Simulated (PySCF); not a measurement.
**SrCd: changing the method**

Starting from one script, swap the method and compare what comes out for SrCd.

Computed with PySCF 2.14.0. Level: each script names its method and basis.

5 further runs of the same task are left out: 1 for a known fault of the program, 4 that didn't finish.

## Step 1: Starting geometry

SrCd: 2 atoms, charge 0, spin multiplicity 1.

Bond lengths: Sr1–Cd2 3.110 Å.

## Step 2: Base script

input.py

```python
from pyscf import gto, dft

mol = gto.M(
    atom='Sr 0 0 0; Cd 0 0 3.11',
    basis='crenbl',
    ecp={'Sr': 'crenbl', 'Cd': 'crenbl'},
    charge=0,
    spin=0,
    verbose=4,
)
mf = dft.RKS(mol, xc='mn15')
mf.kernel()
mf.dip_moment()
print('orbital energies (hartree):', mf.mo_energy[..., max(0, mol.nelec[1]-3):mol.nelec[0]+3].round(4))
```

On the command line:

```bash
$ OMP_NUM_THREADS=1 python input.py
```

Log:

```text
PySCF version 2.14.0

[INPUT] verbose = 4
[INPUT] num. atoms = 2
[INPUT] num. electrons = 30
[INPUT] charge = 0
[INPUT] spin (= nelec alpha-beta = 2S) = 0
[INPUT] symmetry False subgroup None
[INPUT] Mole.unit = angstrom
[INPUT] Symbol           X                Y                Z      unit          X                Y                Z       unit  Magmom
[INPUT]  1 Sr     0.000000000000   0.000000000000   0.000000000000 AA    0.000000000000   0.000000000000   0.000000000000 Bohr   0.0
[INPUT]  2 Cd     0.000000000000   0.000000000000   3.110000000000 AA    0.000000000000   0.000000000000   5.877048247397 Bohr   0.0

nuclear repulsion = 34.0306888051447
number of shells = 24
number of NR pGTOs = 60
number of NR cGTOs = 60
basis = crenbl
ecp = {'Sr': 'crenbl', 'Cd': 'crenbl'}

******** <class 'pyscf.dft.rks.RKS'> ********
method = RKS
initial guess = minao
damping factor = 0
level_shift factor = 0
DIIS = <class 'pyscf.scf.diis.CDIIS'>
diis_start_cycle = 1
diis_space = 8
diis_damp = 0
SCF conv_tol = 1e-09
SCF conv_tol_grad = None
SCF max_cycles = 50
direct_scf = True
direct_scf_tol = 1e-13
XC library pyscf.dft.libxc version 7.0.0
    S. Lehtola, C. Steigemann, M. J.T. Oliveira, and M. A.L. Marques.,  SoftwareX 7, 1–5 (2018)
XC functionals = mn15
    H. S. Yu, X. He, S. L. Li, and D. G. Truhlar.,  Chem. Sci. 7, 5032-5051 (2016)
    H. S. Yu, X. He, S. L. Li, and D. G. Truhlar.,  Chem. Sci. 7, 5032-5051 (2016)
radial grids:
    Treutler-Ahlrichs [JCP 102, 346 (1995); DOI:10.1063/1.469408] (M4) radial grids

becke partition: Becke, JCP 88, 2547 (1988); DOI:10.1063/1.454033
pruning grids: <function nwchem_prune>
grids dens level: 3
symmetrized grids: False
atomic radii adjust function: <function treutler_atomic_radii_adjust>
small_rho_cutoff = 0
Set gradient conv threshold to 3.16228e-05
Initial guess from minao.
tot grids = 44304
init E= -159.358107687224
  HOMO = -0.422792559918151  LUMO = -0.378260231536359  gap/eV = 1.21179
cycle= 1 E= -195.574345402462  delta_E= -36.2  |g|= 3.53  |ddm|= 12.8

WARN: HOMO 0.0852413881016571 == LUMO 0.0852413881016607

cycle= 2 E= -160.116596016382  delta_E= 35.5  |g|= 7.01  |ddm|= 36.4
  HOMO = -0.555611594917945  LUMO = -0.504150180026906  gap/eV = 1.40034
cycle= 3 E= -195.426046070926  delta_E= -35.3  |g|= 2.78  |ddm|=   37
  HOMO = -0.266930775590496  LUMO = -0.183516422022535  gap/eV = 2.26982
cycle= 4 E= -196.280688783537  delta_E= -0.855  |g|= 1.54  |ddm|= 3.18
  HOMO = -0.0899269445409505  LUMO = -0.0100378302183295  gap/eV = 2.17389
cycle= 5 E= -196.983022432967  delta_E= -0.702  |g|= 0.261  |ddm|= 5.18
  HOMO = -0.130408192633354  LUMO = -0.0430751608958506  gap/eV = 2.37645
cycle= 6 E= -197.025404424341  delta_E= -0.0424  |g|= 0.0913  |ddm|= 1.82
  HOMO = -0.156363579216976  LUMO = -0.0427089734141596  gap/eV = 3.09270
cycle= 7 E= -197.033701361319  delta_E= -0.0083  |g|= 0.0186  |ddm|= 0.567
  HOMO = -0.158409178763784  LUMO = -0.0444767957152119  gap/eV = 3.10026
cycle= 8 E= -197.033994030893  delta_E= -0.000293  |g|= 0.00312  |ddm|= 0.137
  HOMO = -0.157548402469577  LUMO = -0.0441706669808116  gap/eV = 3.08517
cycle= 9 E= -197.033999340144  delta_E= -5.31e-06  |g|= 0.00077  |ddm|= 0.0265
  HOMO = -0.157454870789906  LUMO = -0.0439399899365053  gap/eV = 3.08890
cycle= 10 E= -197.034000024275  delta_E= -6.84e-07  |g|= 0.000241  |ddm|= 0.00938
  HOMO = -0.157481472048615  LUMO = -0.04397458430462  gap/eV = 3.08868
cycle= 11 E= -197.034000109553  delta_E= -8.53e-08  |g|= 5.25e-05  |ddm|= 0.00352
  HOMO = -0.157479950665209  LUMO = -0.0439696519448852  gap/eV = 3.08877
cycle= 12 E= -197.034000113224  delta_E= -3.67e-09  |g|= 1.27e-05  |ddm|= 0.000813
  HOMO = -0.157476830374228  LUMO = -0.04396916660986  gap/eV = 3.08870
cycle= 13 E= -197.034000113444  delta_E= -2.2e-10  |g|= 1.76e-06  |ddm|= 0.000224
  HOMO = -0.157476578558052  LUMO = -0.0439690993829432  gap/eV = 3.08870
Extra cycle  E= -197.03400011345  delta_E= -5.17e-12  |g|= 7.35e-07  |ddm|= 3.05e-05
converged SCF energy = -197.03400011345
Dipole moment(X, Y, Z, Debye): -0.00000, -0.00000, -0.29003
orbital energies (hartree): [-0.5479 -0.2961 -0.1575 -0.044  -0.044  -0.0271]
```

Wall time 4.1 s (1 thread of Arm Neoverse V2, shared host).

In short: E(SCF) = -197.034000 Eh, 13 cycles, μ = 0.29 D.

The bond length is a typed value, not an optimised one.

## Step 3: MP2 (RHF)

Run 1 changes step after the SCF: none → mp2; SCF type: RKS → RHF; functional: mn15 → none (Hartree–Fock).

input.py, as its differences from that of step 2:

```diff
@@ -1,2 +1,2 @@
-from pyscf import gto, dft
+from pyscf import gto, scf, mp
 
@@ -10,4 +10,5 @@
 )
-mf = dft.RKS(mol, xc='mn15')
+mf = scf.RHF(mol)
 mf.kernel()
+mp.MP2(mf).kernel()
 mf.dip_moment()
```

On the command line:

```bash
$ OMP_NUM_THREADS=1 python input.py
```

Log:

```text
[... 20 set-up lines left out, the same as in an earlier log ...]
******** <class 'pyscf.scf.hf.RHF'> ********
method = RHF
[... 14 set-up lines left out, the same as in an earlier log ...]
init E= -157.815744024328
  HOMO = -0.366102808089215  LUMO = -0.272126178320924  gap/eV = 2.55723
cycle= 1 E= -195.542944461194  delta_E= -37.7  |g|= 2.49  |ddm|= 13.8
  HOMO = -0.0958348782916003  LUMO = 0.0126725482628886  gap/eV = 2.95264
cycle= 2 E= -195.84209336716  delta_E= -0.299  |g|= 1.82  |ddm|= 4.62
  HOMO = -0.150871652628317  LUMO = 0.0145500246563442  gap/eV = 4.50135
cycle= 3 E= -196.203442512468  delta_E= -0.361  |g|= 0.124  |ddm|=  1.6
  HOMO = -0.16149967032242  LUMO = 0.00991927496179236  gap/eV = 4.66455
cycle= 4 E= -196.205940623463  delta_E= -0.0025  |g|= 0.014  |ddm|= 0.332
  HOMO = -0.16206792124669  LUMO = 0.00936218832771519  gap/eV = 4.66485
cycle= 5 E= -196.206127475074  delta_E= -0.000187  |g|= 0.003  |ddm|= 0.148
  HOMO = -0.16214839038743  LUMO = 0.00902812071955578  gap/eV = 4.65795
cycle= 6 E= -196.20614646414  delta_E= -1.9e-05  |g|= 0.000892  |ddm|= 0.0569
  HOMO = -0.162145362562446  LUMO = 0.00902218180269365  gap/eV = 4.65771
cycle= 7 E= -196.206148446015  delta_E= -1.98e-06  |g|= 0.000211  |ddm|= 0.0204
  HOMO = -0.1621212625188  LUMO = 0.00903058786436166  gap/eV = 4.65728
cycle= 8 E= -196.206148569826  delta_E= -1.24e-07  |g|= 3.37e-05  |ddm|= 0.00619
  HOMO = -0.162123683450206  LUMO = 0.00902568097819095  gap/eV = 4.65721
cycle= 9 E= -196.206148572039  delta_E= -2.21e-09  |g|= 8.09e-06  |ddm|= 0.000826
  HOMO = -0.162123558603422  LUMO = 0.00902522614411659  gap/eV = 4.65720
cycle= 10 E= -196.20614857217  delta_E= -1.31e-10  |g|= 1.15e-06  |ddm|= 0.000229
  HOMO = -0.162123629629024  LUMO = 0.00902519031452865  gap/eV = 4.65720
Extra cycle  E= -196.206148572172  delta_E= -2.05e-12  |g|= 4.61e-07  |ddm|= 1.6e-05
converged SCF energy = -196.206148572172

******** <class 'pyscf.mp.mp2.RMP2'> ********
nocc = 15, nmo = 60
E(RMP2) = -196.495113114262  E_corr = -0.2889645420897
E(SCS-RMP2) = -196.484653463061  E_corr = -0.278504890889299
E_corr(same-spin) = -0.0787529534057778
E_corr(oppo-spin) = -0.210211588683922
Dipole moment(X, Y, Z, Debye): -0.00000, -0.00000,  1.57753
orbital energies (hartree): [-0.7389 -0.3268 -0.1621  0.009   0.009   0.0272]
```

Wall time 0.91 s (1 thread of Arm Neoverse V2, shared host).

Outcome: E(SCF) = -196.206149 Eh, 10 cycles, E(MP2) − E(SCF) = -0.28896 Eh, μ = 1.58 D (reversed against the base) (of the SCF density).

## Step 4: O3lyp

Run 2 changes functional: mn15 → o3lyp.

input.py, as its differences from that of step 2:

```diff
@@ -10,3 +10,3 @@
 )
-mf = dft.RKS(mol, xc='mn15')
+mf = dft.RKS(mol, xc='o3lyp')
 mf.kernel()
```

On the command line:

```bash
$ OMP_NUM_THREADS=1 python input.py
```

Log:

```text
[... 36 set-up lines left out, the same as in an earlier log ...]
XC functionals = o3lyp
    W.-M. Hoe, A. J. Cohen, and N. C. Handy.,  Chem. Phys. Lett. 341, 319–328 (2001)
    A. J. Cohen and N. C. Handy.,  Mol. Phys. 99, 607 (2001)
[... 12 set-up lines left out, the same as in an earlier log ...]
init E= -159.84773320266
  HOMO = -0.428435539118169  LUMO = -0.394973920654257  gap/eV = 0.91054
cycle= 1 E= -195.855882307153  delta_E=  -36  |g|= 3.73  |ddm|=   13
  HOMO = 0.0518254686103939  LUMO = 0.0730094645047314  gap/eV = 0.57645
cycle= 2 E= -155.843242057471  delta_E=   40  |g|= 6.47  |ddm|= 29.6
  HOMO = -0.686216298685987  LUMO = -0.676908047718096  gap/eV = 0.25329
cycle= 3 E= -195.612510048753  delta_E= -39.8  |g|= 3.18  |ddm|= 30.4
  HOMO = -0.480054845812658  LUMO = -0.45494006705967  gap/eV = 0.68341
cycle= 4 E= -196.336652523217  delta_E= -0.724  |g|= 2.33  |ddm|= 2.44
  HOMO = -0.104174679985699  LUMO = -0.0562667660748682  gap/eV = 1.30364
cycle= 5 E= -197.485175137529  delta_E= -1.15  |g|= 0.37  |ddm|= 7.43
  HOMO = -0.105223459966762  LUMO = -0.0710464960980785  gap/eV = 0.93000
cycle= 6 E= -197.566950700787  delta_E= -0.0818  |g|= 0.238  |ddm|= 3.54
  HOMO = -0.115988091543508  LUMO = -0.0531314548578534  gap/eV = 1.71042
cycle= 7 E= -197.639382656881  delta_E= -0.0724  |g|= 0.069  |ddm|= 2.03
  HOMO = -0.120097481820528  LUMO = -0.0558497661658116  gap/eV = 1.74827
cycle= 8 E= -197.644178093035  delta_E= -0.0048  |g|= 0.0144  |ddm|= 0.38
  HOMO = -0.120382006452576  LUMO = -0.0580833534940526  gap/eV = 1.69523
cycle= 9 E= -197.644424453112  delta_E= -0.000246  |g|= 0.00308  |ddm|= 0.113
  HOMO = -0.119727240012386  LUMO = -0.057238432215957  gap/eV = 1.70041
cycle= 10 E= -197.644428497552  delta_E= -4.04e-06  |g|= 0.0019  |ddm|= 0.0159
  HOMO = -0.119880861948483  LUMO = -0.0572925449248641  gap/eV = 1.70311
cycle= 11 E= -197.644429023285  delta_E= -5.26e-07  |g|= 0.000402  |ddm|= 0.0061
  HOMO = -0.119883905078168  LUMO = -0.0573278526852044  gap/eV = 1.70224
cycle= 12 E= -197.644429225378  delta_E= -2.02e-07  |g|= 5.97e-05  |ddm|= 0.00236
  HOMO = -0.119879543357444  LUMO = -0.05733099889648  gap/eV = 1.70203
cycle= 13 E= -197.644429230009  delta_E= -4.63e-09  |g|= 1e-05  |ddm|= 0.00049
  HOMO = -0.11988181706016  LUMO = -0.0573311038103686  gap/eV = 1.70209
cycle= 14 E= -197.644429230089  delta_E= -7.98e-11  |g|= 1.72e-06  |ddm|= 7.12e-05
  HOMO = -0.119881629352729  LUMO = -0.0573307276975023  gap/eV = 1.70210
Extra cycle  E= -197.644429230086  delta_E= 2.87e-12  |g|= 2.72e-06  |ddm|= 2.11e-05
converged SCF energy = -197.644429230086
Dipole moment(X, Y, Z, Debye): -0.00000, -0.00000,  0.53338
orbital energies (hartree): [-0.4775 -0.2414 -0.1199 -0.0573 -0.0573 -0.0397]
```

It took 2.5 s on 1 thread of Arm Neoverse V2, shared host.

This run: E(SCF) = -197.644429 Eh, 14 cycles, μ = 0.53 D (reversed against the base).

(Part 1 of 3 ends here.)
